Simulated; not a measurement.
Runs of the program on LiY3. The structure is tetragonal, space group I4/mmm (No. 139). The conventional cell has a = 4.734 Å, b = 4.734 Å, c = 10.653 Å, α = 90.00°, β = 90.00°, γ = 90.00°. Around Y (site symmetry 4/mmm) lie 4 Li at 3.35 Å and 8 Y at 3.56 Å. Y (site symmetry -4m2) is surrounded by 8 Y at 3.35 to 3.56 Å and 4 Li at 3.56 Å. Around Li (site symmetry 4/mmm) lie 12 Y at 3.35 to 3.56 Å. The cell comes from a database or a generator and needn't be the stable form of this composition.

```tsv
task	level	cell	k mesh	cutoff (eV)	points for each segment of the path	gap on the mesh (eV)	pressure (GPa)	relaxed volume (Å³/atom)
relaxation of cell and atoms	PBE	relaxed	6 × 6 × 6	420	-	none	0.0	29.90
relaxation of cell and atoms	r2SCAN	relaxed	6 × 6 × 6	500	-	none	0.0	(b)
relaxation of cell and atoms	BLYP	relaxed	6 × 6 × 6	420	-	none	0.0	30.64
relaxation of cell and atoms	revPBE	relaxed	6 × 6 × 6	420	-	none	0.0	30.85
single point	PBE	as given	8 × 8 × 8	420	-	none	0.0	-
relaxation of cell and atoms	LDA	relaxed	6 × 6 × 6	420	-	none	0.0	26.96
relaxation of cell and atoms	RPBE	relaxed	6 × 6 × 6	420	-	none	0.0	31.16
relaxation of cell and atoms	RPBE+D3(BJ)	relaxed	6 × 6 × 6	420	-	none	0.0	(a)
band structure	PBEsol	as given	6 × 6 × 6	420	14	none	-1.5	-
relaxation of cell and atoms	PBEsol	relaxed	6 × 6 × 6	420	-	none	0.0	(c)
relaxation of cell and atoms	RPBE+D4	relaxed	6 × 6 × 6	420	-	none	0.0	29.72
```

Alike in all rows: potentials or basis built-in PAW; no spin polarisation; smearing fermi-dirac 0.05 eV.

Fill in the values left out.

(a) 19.08; (b) 30.42; (c) 28.42.

Caveats: the plane-wave basis is chosen anew once the cell has moved, so the energies of steps on either side of that aren't comparable (some runs); the PAW data sets come from PBE, with cores solved anew for the run's functional, which leaves a small shift of forces and pressure (some runs); the potentials were made for another functional, which shifts forces and pressure (some runs); pairwise dispersion overbinds metals, which lowers pressure and volume (some runs); the volume moved by over 15 % (some runs).

A k mesh can miss the band edges, and the runs leave out spin-orbit coupling on Y.

A gap of «none» marks a metal or a gap under the smearing width.

Not every run made on this cell is shown here.

Cost: 11 timed runs behind this (inputs of 4 atoms) took 7.5 to 37 s of wall time each (median 12 s), on 2 threads of various Arm Neoverse and Intel Xeon processors. For example: PBEsol band structure, 7.5 s; PBE single point, 9.4 s; RPBE cell relaxation, 10 s; PBEsol cell relaxation, 14 s; BLYP cell relaxation, 15 s; r2SCAN cell relaxation, 37 s. Launch command of the longest: `dft run input.yaml --threads 2 --pin off --max-ram 5632MiB --backend cpu --events-out ev --progress --plain --runs-dir out`. The times give a sense of scale, and aren't a controlled comparison. The hosts were shared, so the times are rough. The program was a development build.
